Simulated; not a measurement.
**Molecular dynamics of Zr2Cd**

Input file:

```yaml
accuracy: low
crystal:
  lattice:
    - [-2.252767, -2.25898, -14.451596]
    - [-4.505535, 4.51796, 0.0]
    - [4.505535, 4.51796, 0.0]
  atoms:
    - { symbol: Zr, position: [0.3311607, 0.25, 0.4155804] }
    - { symbol: Zr, position: [0.6688393, 0.25, 0.0844196] }
    - { symbol: Cd, position: [0.0, 0.25, 0.25] }
    - { symbol: Zr, position: [0.3311607, 0.25, 0.9155804] }
    - { symbol: Zr, position: [0.6688393, 0.25, 0.5844196] }
    - { symbol: Cd, position: [0.0, 0.25, 0.75] }
    - { symbol: Zr, position: [0.8311607, 0.0, 0.4155804] }
    - { symbol: Zr, position: [0.1688393, 0.0, 0.0844196] }
    - { symbol: Cd, position: [0.5, 0.0, 0.25] }
    - { symbol: Zr, position: [0.8311607, 0.0, 0.9155804] }
    - { symbol: Zr, position: [0.1688393, 0.0, 0.5844196] }
    - { symbol: Cd, position: [0.5, 0.0, 0.75] }
    - { symbol: Zr, position: [0.3311607, 0.75, 0.4155804] }
    - { symbol: Zr, position: [0.6688393, 0.75, 0.0844196] }
    - { symbol: Cd, position: [0.0, 0.75, 0.25] }
    - { symbol: Zr, position: [0.3311607, 0.75, 0.9155804] }
    - { symbol: Zr, position: [0.6688393, 0.75, 0.5844196] }
    - { symbol: Cd, position: [0.0, 0.75, 0.75] }
    - { symbol: Zr, position: [0.8311607, 0.5, 0.4155804] }
    - { symbol: Zr, position: [0.1688393, 0.5, 0.0844196] }
    - { symbol: Cd, position: [0.5, 0.5, 0.25] }
    - { symbol: Zr, position: [0.8311607, 0.5, 0.9155804] }
    - { symbol: Zr, position: [0.1688393, 0.5, 0.5844196] }
    - { symbol: Cd, position: [0.5, 0.5, 0.75] }
basis:
  ecutwfc: 420.0
kpoints:
  mp_grid: { grid: [1, 2, 2] }
hamiltonian:
  xc: pbe
scf:
  occupations: { method: fermi_dirac, width: 0.3 }
  lower_state_search: "off"
md:
  timestep: 2.25
  n_steps: 300
  ensemble: nve
  temperature: 7000.0
  initial_velocities: maxwell_boltzmann
  seed: 368813
```

Run as:

```bash
$ dft run input.yaml --threads 4 --pin off --max-ram 10240MiB --backend cpu --events-out ev --progress --plain --runs-dir out
```

It starts from an unrelaxed structure (largest force component 0.07 eV/Å).

Output, in part (step lines):

```
md step     0: t =     0.00 fs  T =  7000.0 K  F+E_penalty+E_count = -132982.65205004 eV  E_kin = 20.810860 eV  conserved = -132961.84119022 eV  (8 SCF iters)
md step     1: t =     2.25 fs  T =  6985.6 K  F+E_penalty+E_count = -132982.60934631 eV  E_kin = 20.768142 eV  conserved = -132961.84120466 eV  (8 SCF iters)
md step     2: t =     4.50 fs  T =  6944.0 K  F+E_penalty+E_count = -132982.48544092 eV  E_kin = 20.644260 eV  conserved = -132961.84118129 eV  (8 SCF iters)
md step     3: t =     6.75 fs  T =  6875.2 K  F+E_penalty+E_count = -132982.28098906 eV  E_kin = 20.439866 eV  conserved = -132961.84112281 eV  (8 SCF iters)
md step     4: t =     9.00 fs  T =  6779.8 K  F+E_penalty+E_count = -132981.99733519 eV  E_kin = 20.156308 eV  conserved = -132961.84102724 eV  (8 SCF iters)
md step     5: t =    11.25 fs  T =  6658.5 K  F+E_penalty+E_count = -132981.63655169 eV  E_kin = 19.795669 eV  conserved = -132961.84088274 eV  (5 SCF iters)
md step     6: t =    13.50 fs  T =  6512.3 K  F+E_penalty+E_count = -132981.20155932 eV  E_kin = 19.360885 eV  conserved = -132961.84067463 eV  (4 SCF iters)
md step     7: t =    15.75 fs  T =  6342.4 K  F+E_penalty+E_count = -132980.69633158 eV  E_kin = 18.855948 eV  conserved = -132961.84038387 eV  (3 SCF iters)
[... lines left out ...]
md step   300: t =   675.00 fs  T =  3061.3 K  F+E_penalty+E_count = -132970.93820513 eV  E_kin = 9.101108 eV  conserved = -132961.83709703 eV  (8 SCF iters)
```

The steps, from the saved trajectory:

```csv
time (fs),T (K),potential energy less start (eV),conserved less start (meV/atom)
0,7000,0.000,0.00
22.5,5712,3.833,0.10
45,3326,10.931,0.37
67.5,2716,12.745,0.33
90,3533,10.312,0.17
112.5,3937,9.109,0.18
135,3802,9.512,0.22
157.5,3437,10.595,0.17
180,2663,12.901,0.27
202.5,2478,13.452,0.28
225,3122,11.534,0.17
247.5,3472,10.492,0.18
270,3456,10.541,0.21
292.5,3841,9.396,0.21
315,4388,7.769,0.12
337.5,4041,8.803,0.23
360,3825,9.444,0.23
382.5,3850,9.369,0.18
405,3601,10.112,0.23
427.5,3446,10.572,0.20
450,3193,11.324,0.24
472.5,3261,11.122,0.24
495,3500,10.409,0.12
517.5,2970,11.987,0.22
540,2477,13.453,0.27
562.5,2721,12.728,0.22
585,3192,11.326,0.17
607.5,3150,11.451,0.17
630,2698,12.796,0.24
652.5,2621,13.024,0.25
675,3061,11.714,0.17
```

All steps were run. The conserved energy stayed within 0.41 meV per atom of its start (net change 0.17 meV per atom), so the integration is sound. Over the second half the temperature averaged 0.46 of the 7000 K drawn at the start: a run that starts near a minimum puts about half its kinetic energy into the potential. A run of 0.68 ps of so small a system gives no equilibrium averages. Limits of this set-up: coarse k mesh, low accuracy level.

Mean squared displacements from the first frame to the last, about the centre of mass: Zr 6.31 Å², Cd 4.66 Å².

Last frame:

```xyz
24
Lattice="-2.2528 -2.2590 -14.4516 -4.5055 4.5180 0.0000 4.5055 4.5180 0.0000" Properties=species:S:1:pos:R:3
Zr 1.950 -0.278 -5.059
Zr -5.173 2.564 -9.513
Cd -2.917 4.046 -0.649
Zr 3.629 3.800 -4.785
Zr 0.810 1.683 -9.723
Cd 3.886 2.318 0.501
Zr -2.553 2.142 -11.790
Zr -0.602 0.029 -2.342
Cd -0.114 -0.274 -7.496
Zr 3.567 0.308 -11.809
Zr 2.750 1.752 -2.518
Cd 1.863 2.224 -7.153
Zr 0.075 2.333 -4.820
Zr -7.036 4.659 -9.427
Cd -4.378 7.159 0.140
Zr 0.520 5.195 -4.670
Zr -2.423 3.858 -9.456
Cd 1.676 5.668 0.172
Zr 1.236 2.558 -12.534
Zr -1.849 2.285 -2.749
Cd -2.977 1.569 -7.073
Zr -0.852 8.325 -11.764
Zr 0.865 4.408 -2.293
Cd -0.228 4.038 -7.638
```

Run time: 15 min on 4 threads of Intel(R) Xeon(R) 6975P-C (Granite Rapids) (shared host), peak memory 2.9 GiB.
